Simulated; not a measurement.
# RbLaS2: stress in a strained cell, part 2 of 2

RbLaS2 is deformed so: zz strain of -2 %. What stress and forces result, by LAPW, PAW and all-electron datasets made for the crystal?

DFT LDA; a database cell (COD). «Crystal datasets» are all-electron PAW datasets made for this crystal.

**4. Frozen-core PAW**

The input, input.yaml:

```yaml
crystal:
  lattice:
    - [2.1480010534, 1.2401489864, 7.4904634]
    - [-2.1480010534, 1.2401489864, 7.4904634]
    - [0.0, -2.4802979728, 7.4904634]
  atoms:
    - { symbol: Rb, position: [0.0, 0.0, 0.0] }
    - { symbol: La, position: [0.5, 0.5, 0.5] }
    - { symbol: S, position: [0.2337, 0.2337, 0.2337] }
    - { symbol: S, position: [0.7663, 0.7663, 0.7663] }
kpoints:
  mp_grid: { grid: [7, 7, 7] }
scf:
  occupations: { method: fermi_dirac, width: 0.01 }
hamiltonian:
  xc: lda
  pseudopotentials: { kind: paw }
output:
  forces: true
  stress: true
  eigenvalues: true
  efg: { contact_densities: true }
  write_density: true
  write_potential: true
  elf: true
  volumetric_format: npy
```

Launch:

```sh
$ dft run input.yaml --threads 1 --pin off --max-ram 4096MiB --backend cpu --events-out ev --progress --plain --runs-dir out
```

What it wrote:

```text
basis.fft_grid_basis auto: the FFT boxes are laid along the combinations [[1, -1, 0], [0, 1, 0], [0, -1, 1]] of the cell's own vectors, 4.296, 7.890 and 4.296 Å long. The dense box has 30×54×30 points. Along the cell's own vectors, as sized, it would have 54×54×54, 3.24 times as many. Of the 12 symmetry operations that the crystal satisfies within crystal.symmetry.tolerance (time reversal apart; of a slab, those that keep its plane) the dense box along the cell's own vectors carries 12, and the one as laid loses 8 of those. basis.fft_grid_basis: typed keeps the cell's own vectors: state it where this run's energies or levels are differenced outside the engine with another run's, or held beside a run that keeps those vectors. Those combinations have planes normal to reciprocal vector 3, as the cell's own vectors have. Each planar average written beside output.write_density, output.write_potential has a row for each plane of the box: 30. The volumetric files lie along those combinations, not along the cell's own vectors: a cube or XSF file states them, and fields.json those of NumPy files.
Rb, La: output.efg is read without spin–orbit coupling, which moves field gradients at and beside such atoms by some per cent and up to a factor of two; PAW files take it under magnetization.noncollinear and magnetization.spin_orbit
Engine: dft
Pseudopotentials: kind: paw
Pseudopotential: Rb, paw, valence charge 9, recommended cutoff 420 eV (normal)
Pseudopotential: La, paw, valence charge 11, recommended cutoff 420 eV (normal)
Pseudopotential: S, paw, valence charge 6, recommended cutoff 420 eV (normal)
Functional definition: SPW92
  exchange = slater_x
  correlation = pw_c
Crystal: 4 atoms, lattice volume = 119.720 Å³
Basis set: ecut = 420 eV, 2317 PW (Γ), FFT grids on a1−a2, a2, −a2+a3
Bands: 20, of which v1, the nominal top of the filled ones, is band 16 counted from 1 (15 counted from 0)
Symmetry: 12 space group operations
Space group: R-3m (ITA 166), of the structure as read, at distance tolerance 4.9e-5 Å
k-points: 44 of 343
Non-local potential: Rb, projectors of the file, l = 0: 3, l = 1: 2, l = 2: 2
Non-local potential: La, projectors of the file, l = 0: 3, l = 1: 2, l = 2: 2, l = 3: 3
Non-local potential: S, projectors of the file, l = 0: 2, l = 1: 2, l = 2: 2
PAW form: soft (Blöchl's): semilocal exchange-correlation on the pseudo side does not see the compensation charge
PAW frozen core: Rb, regenerated for the run's functional, and the local potential with it (the file was generated under x = pbe(κ = 0.804, μ = 0.2195149727645171), c = pbe(β = 0.06672455060314922))
PAW frozen core: La, regenerated for the run's functional, and the local potential with it (the file was generated under x = pbe(κ = 0.804, μ = 0.2195149727645171), c = pbe(β = 0.06672455060314922))
PAW frozen core: S, regenerated for the run's functional, and the local potential with it (the file was generated under x = pbe(κ = 0.804, μ = 0.2195149727645171), c = pbe(β = 0.06672455060314922))
PAW one-centre angular grid: Rb, 110 points (default); XC on 64 Gauss nodes
PAW one-centre angular grid: La, 590 points (default); XC on 64 Gauss nodes
PAW one-centre angular grid: S, 110 points (default); XC on 64 Gauss nodes
Initial density: superposition of atomic densities (neutral atoms: chi_scale 0, normalization atom), corrected by the library's trained network
Initial wavefunctions: pseudopotential atomic-orbital guess
Functional: x = slater, c = lda
SCF iter   1: F=—  HF=-10993.654041 eV  |F-HF|=—  |Δ(HF+E_count)|=         —  Δρ=5.89e-3  dr2=5.82e-2  ethr=1.77e-3  ⟨swp⟩=6.6  Hψ=4329  notcnv=0
preconditioner: auto → Resta (q_TF=auto, 2.190 Å⁻¹)  ε∞=4.0  [insulator: Δε(μ)=2.392 eV  Ē_g=10.379 eV  σ=0.010 eV  W_gap=1.00  n_scr=22 (ndim 8)  ℏωp=18.0 eV  f_vac=0.028  D(μ)=0.00/eV (n_scr^D=0)  ε∞_Penn≈4.0]
SCF iter   2: F=—  HF=-10993.637306 eV  |F-HF|=—  |Δ(HF+E_count)|=   1.67e-2  Δρ=2.54e-3  dr2=6.63e-3  ethr=1.82e-4  ⟨swp⟩=3.1  Hψ=1883  notcnv=0
SCF iter   3: F=—  HF=-10993.635923 eV  |F-HF|=—  |Δ(HF+E_count)|=   1.38e-3  Δρ=1.06e-3  dr2=1.35e-3  ethr=2.07e-5  ⟨swp⟩=2.6  Hψ=1745  notcnv=0
SCF iter   4: F=—  HF=-10993.635670 eV  |F-HF|=—  |Δ(HF+E_count)|=   2.53e-4  Δρ=1.36e-4  dr2=3.19e-5  ethr=4.23e-6  ⟨swp⟩=2.1  Hψ=1112  notcnv=0
SCF iter   5: F=—  HF=-10993.635678 eV  |F-HF|=—  |Δ(HF+E_count)|=   7.83e-6  Δρ=4.20e-5  dr2=2.39e-6  ethr=9.96e-8  ⟨swp⟩=2.1  Hψ=1186  notcnv=0
SCF iter   6: F=—  HF=-10993.635680 eV  |F-HF|=—  |Δ(HF+E_count)|=   1.86e-6  Δρ=7.08e-6  dr2=1.20e-7  ethr=7.45e-9  ⟨swp⟩=2.1  Hψ=1254  notcnv=0
SCF iter   7: F=-10993.635680 eV  HF=-10993.635680 eV  |F-HF|=2.75e-9  |Δ(HF+E_count)|=   5.55e-8  Δρ=1.65e-6  dr2=4.39e-9  ethr=3.13e-10  ⟨swp⟩=10.5  Hψ=6824  notcnv=0
SCF 1 converged in 7 iterations: F = -10993.635680 eV  dr2 = 4.39e-9
SCF converged after 7 iterations
Free energy (F): -10993.635680 eV
Harris-Foulkes:  -10993.635680 eV  (|F-HF|=2.75e-9)
Internal energy: -10993.635680 eV  (E = F + TS)
E sigma→0 (E₀):  -10993.635680 eV
Fermi energy:    6.405231 eV
--- Per-component energies (eV) ---
  E_band       = -143.252734
  E_kinetic    = 599.489023
  E_local      = -1205.499142  (includes V_loc(G=0)·N_el)
  E_nonlocal   = 336.554080
  E_hartree    = 352.944073
  E_xc         = -460.879527
  E_vxc        = -460.485352  (∫ρ·V_xc dr)
  E_paw        = -8906.098105  (= ΣΔE_a)
  E_vpaw       = -119.199129  (= ΣTr[D̂ρ^β])
  E_aug_tail   = 0.000001  (compensation charges beyond the density's cutoff)
  E_ewald      = -1711.046454
  E_core_change = 0.900371  (= ΣΔE_core)
  E_smearing   = -0.000000  (= −TS)
  E_closure    = -0.000000  (closes the sum)
  Σ components = -10993.635680   (vs F -10993.635680, Δ=0.00e0)
--- Forces (eV/Å), atoms counted from 1 ---
  atom   1  Rb     0.00000000    -0.00000000     0.00000000
  atom   2  La     0.00000000     0.00000000     0.00000000
  atom   3  S      0.00000000    -0.00000000    -0.16956221
  atom   4  S      0.00000000     0.00000000     0.16956221
  max |Σ_I F_I| component: 2.59e-31 eV/Å
--- Stress (GPa, compression-positive) ---
       -2.251048       0.000000       0.000000
        0.000000      -2.251048       0.000000
        0.000000       0.000000      -1.705432
  P = ⅓ Tr σ = -2.0692 GPa (-20.692 kbar)
--- PAW observables at the nuclei: V_zz in 10²¹ V/m², potentials from the cell's mean, atoms counted from 1 ---
  atom   1  Rb V_zz =    -3.967058   η = 0.0000   by run symmetry: allowed
            electrostatic potential = -5307.131952 V   contact ρ = 360324.606790 e/Å³
  atom   2  La V_zz =    +7.002655   η = 0.0000   by run symmetry: allowed
            electrostatic potential = -9871.554831 V   contact ρ = 2238435.801633 e/Å³
  atom   3  S  V_zz =    +0.430411   η = 0.0000   by run symmetry: allowed
            electrostatic potential = -1634.459486 V   contact ρ = 19602.701689 e/Å³
  atom   4  S  V_zz =    +0.430411   η = 0.0000   by run symmetry: allowed
            electrostatic potential = -1634.459486 V   contact ρ = 19602.701689 e/Å³
--- Band table (eV; the first three rows and the last of 44) ---
  k-point 0: bands = ["-25.7225", "-20.0942", "-9.7325", "-9.2617", "-9.2617", "-5.3911", "-5.0309", "-4.1036", "-4.1036", "-3.6410", "2.9673", "3.7232", "3.7232", "5.0114", "5.1652", "5.1652", "8.7392", "8.8286", "8.8286", "8.8477"]
  k-point 1: bands = ["-25.7164", "-20.0892", "-9.6899", "-9.4032", "-9.2821", "-5.2621", "-5.0389", "-4.1280", "-4.1214", "-3.7446", "3.1885", "3.7573", "3.8178", "4.6371", "5.0420", "5.0458", "8.4378", "8.8278", "8.8930", "8.9558"]
  k-point 2: bands = ["-25.7027", "-20.0781", "-9.7048", "-9.5688", "-9.3271", "-5.2319", "-4.9134", "-4.1609", "-4.1363", "-3.9202", "3.4545", "3.7320", "3.9881", "4.1841", "4.8694", "5.0153", "8.2445", "8.8053", "8.8111", "8.9443"]
  k-point 43: bands = ["-25.7164", "-20.0893", "-9.6847", "-9.4042", "-9.2821", "-5.4835", "-4.7436", "-4.1213", "-4.0826", "-3.8696", "3.4550", "3.5579", "3.8494", "4.6877", "4.8129", "4.9850", "8.2768", "8.8366", "8.8498", "8.9671"]
```

Run time: 13 s. Hardware: 1 thread of Arm Neoverse V1, shared host; peak memory 0.49 GiB.

Read from it: pressure -2.07 GPa; gap on the k mesh 2.49 eV (an odd mesh misses the zone boundary); largest force 0.170 eV/Å; Vzz Rb1 -3.97 (η = 0.00), La2 7.00 (η = 0.00), S3 0.43 (η = 0.00) (10²¹ V/m²).

The fields are shown in the conventional cell of this run's space group, carried over from its grid by interpolation.

Density in a lattice plane of the grid's cell (edges 4.30 and 22.47 Å, at 0.000 of the third edge), which holds Rb and La and S.

Ten even steps from ' ' (0.01 e/Å³) to '@' (1.56 e/Å³):
```
::          
      ..    
      ..    
**--      --
++++      ++
            
      ..    
            
--..  ..  ..
%%@@      @@
--..  ..  ..
            
      ..    
            
++++      ++
**--      --
      ..    
      ..    
::          
++@@      @@
```
Columns run along the first of these edges and rows up along the second, over one cell in 6 and 20 even steps from the bottom left corner. Atoms in the plane (fractional): Rb at (0.00, 0.00), La at (0.00, 0.50), S at (0.00, 0.23), S at (0.00, 0.77).

ELF in the same plane.

Values, 12 rows by 6 columns:
```
0.02 0.07 0.59 0.77 0.59 0.07
0.57 0.21 0.11 0.36 0.11 0.21
0.36 0.86 0.58 0.04 0.58 0.86
0.04 0.02 0.26 0.60 0.26 0.02
0.02 0.10 0.59 0.72 0.59 0.10
0.03 0.80 0.13 0.09 0.13 0.80
0.02 0.10 0.59 0.72 0.59 0.10
0.04 0.02 0.26 0.60 0.26 0.02
0.36 0.86 0.58 0.04 0.58 0.86
0.57 0.21 0.11 0.36 0.11 0.21
0.02 0.07 0.59 0.77 0.59 0.07
0.00 0.85 0.28 0.01 0.28 0.85
```
Columns run along the first of these edges and rows up along the second, over one cell in 6 and 12 even steps from the bottom left corner. Atoms in the plane (fractional): Rb at (0.00, 0.00), La at (0.00, 0.50), S at (0.00, 0.23), S at (0.00, 0.77).

Both are smooth fields of the valence electrons: close to the nuclei they are not physical.

The highest ELF values outside the cores: 0.88 in the shell around S, 0.9 Å from S.

**5. Datasets made for this crystal**

Changes to input.yaml since step 4:

```diff
@@ -16,3 +16,3 @@
   xc: lda
-  pseudopotentials: { kind: paw }
+  pseudopotentials: { kind: all_electron, datasets: crystal }
 output:
@@ -22,5 +22 @@
   efg: { contact_densities: true }
-  write_density: true
-  write_potential: true
-  elf: true
-  volumetric_format: npy
```

Launch:

```sh
$ dft run input.yaml --threads 1 --pin off --max-ram 4096MiB --backend cpu --events-out ev --progress --plain --runs-dir out
```

What it wrote, cut to the lines that bear on the results:

```text
[...]
Rb, La: output.efg is read without spin–orbit coupling, which moves field gradients at and beside such atoms by some per cent and up to a factor of two; PAW files take it under magnetization.noncollinear and magnetization.spin_orbit
[...]
Pseudopotentials: kind: all_electron
Pseudopotential: Rb, paw, valence charge 9, recommended cutoff 240 eV (normal), Koelling and Harmon's equation, gaussian nucleus
Pseudopotential: La, paw, valence charge 11, recommended cutoff 240 eV (normal), Koelling and Harmon's equation, gaussian nucleus
Pseudopotential: S, paw, valence charge 6, recommended cutoff 240 eV (normal), Koelling and Harmon's equation, gaussian nucleus
Functional definition: SPW92
[...]
Crystal: 4 atoms, lattice volume = 119.720 Å³
Basis set: ecut = 240 eV, 1039 PW (Γ), FFT grids on a1−a3, a2−a3, a3
[...]
  P = ⅓ Tr σ = -2.0538 GPa (-20.538 kbar)
--- PAW observables at the nuclei: V_zz in 10²¹ V/m², potentials from the cell's mean, atoms counted from 1 ---
  atom   1  Rb V_zz =    -3.955348   η = 0.0000   by run symmetry: allowed
            electrostatic potential = -5303.058772 V   contact ρ = 360390.047308 e/Å³
  atom   2  La V_zz =    +7.125830   η = 0.0000   by run symmetry: allowed
            electrostatic potential = -9866.663217 V   contact ρ = 2237948.678089 e/Å³
  atom   3  S  V_zz =    +0.431018   η = 0.0000   by run symmetry: allowed
            electrostatic potential = -1631.155611 V   contact ρ = 19620.477546 e/Å³
  atom   4  S  V_zz =    +0.431018   η = 0.0000   by run symmetry: allowed
            electrostatic potential = -1631.155611 V   contact ρ = 19620.477546 e/Å³
--- Band table (eV; the first three rows and the last of 44) ---
  k-point 0: bands = ["-24.0418", "-18.4156", "-8.0542", "-7.5843", "-7.5843", "-3.7143", "-3.3541", "-2.4267", "-2.4267", "-1.9644", "4.6437", "5.3994", "5.3994", "6.6876", "6.8414", "6.8414", "10.4283", "10.5041"]
[...]
```

Wall time 26 s (1 thread of Arm Neoverse V1, shared host); peak memory 0.74 GiB.

Read from it: pressure -2.05 GPa; gap on the k mesh 2.49 eV (an odd mesh misses the zone boundary); largest force 0.167 eV/Å; Vzz Rb1 -3.96 (η = 0.00), La2 7.13 (η = 0.00), S3 0.43 (η = 0.00) (10²¹ V/m²).

**6. Stress and forces compared**

Stress (GPa, compression positive):

```
          method     xx     yy     zz    yz    xz    xy
            LAPW  -2.23  -2.23  -1.69  0.00  0.00  0.00
             PAW  -2.25  -2.25  -1.71  0.00  0.00  0.00
crystal datasets  -2.23  -2.23  -1.69  0.00  0.00  0.00
```

Forces (eV/Å):

```
atom  LAPW x  LAPW y  LAPW z  PAW x  PAW y   PAW z  crystal datasets x  crystal datasets y  crystal datasets z
 Rb1   0.000   0.000   0.000  0.000  0.000   0.000               0.000               0.000               0.000
 La2   0.000   0.000   0.000  0.000  0.000   0.000               0.000               0.000               0.000
  S3   0.000   0.000  -0.167  0.000  0.000  -0.170               0.000               0.000              -0.167
  S4   0.000   0.000   0.167  0.000  0.000   0.170               0.000               0.000               0.167
```

| method | pressure (GPa) | gap on the k mesh (eV) | largest force (eV/Å) | Vzz Rb1 (10²¹ V/m²) | Vzz La2 (10²¹ V/m²) | Vzz S3 (10²¹ V/m²) | SCF cycles, by the record's count |
| --- | --- | --- | --- | --- | --- | --- | --- |
| LAPW | -2.05 | 2.49 | 0.167 | – | – | – | 10 |
| PAW | -2.07 | 2.49 | 0.170 | -3.97 | 7.00 | 0.43 | 7 |
| crystal datasets | -2.05 | 2.49 | 0.167 | -3.96 | 7.13 | 0.43 | 12 |

**7. Summary of results**

This closing draws on all 2 parts.

| quantity | value |
| --- | --- |
| pressure | LAPW -2.05, PAW -2.07, crystal datasets -2.05 GPa |
| largest shear or deviatoric stress (LAPW) | 0.36 GPa |

The largest part of the stress beyond the pressure is 0.36 GPa in size, in the zz component; the atoms are carried along and not relaxed. No run of the undeformed cell stands beside it, so pressure and stress hold what the given cell had before the change, as far as its symmetry allows. PAW: stress within 0.02 GPa of LAPW, forces within 3 meV/Å. Crystal datasets: stress within 0.01 GPa of LAPW, forces within 1 meV/Å. Spin-orbit coupling is left out, though the cell holds La; in elements this heavy it can shift bands and gaps by tenths of an eV.

These are semilocal Kohn-Sham gaps, which aren't the measured quantity. Such gaps usually fall short of the measured ones.
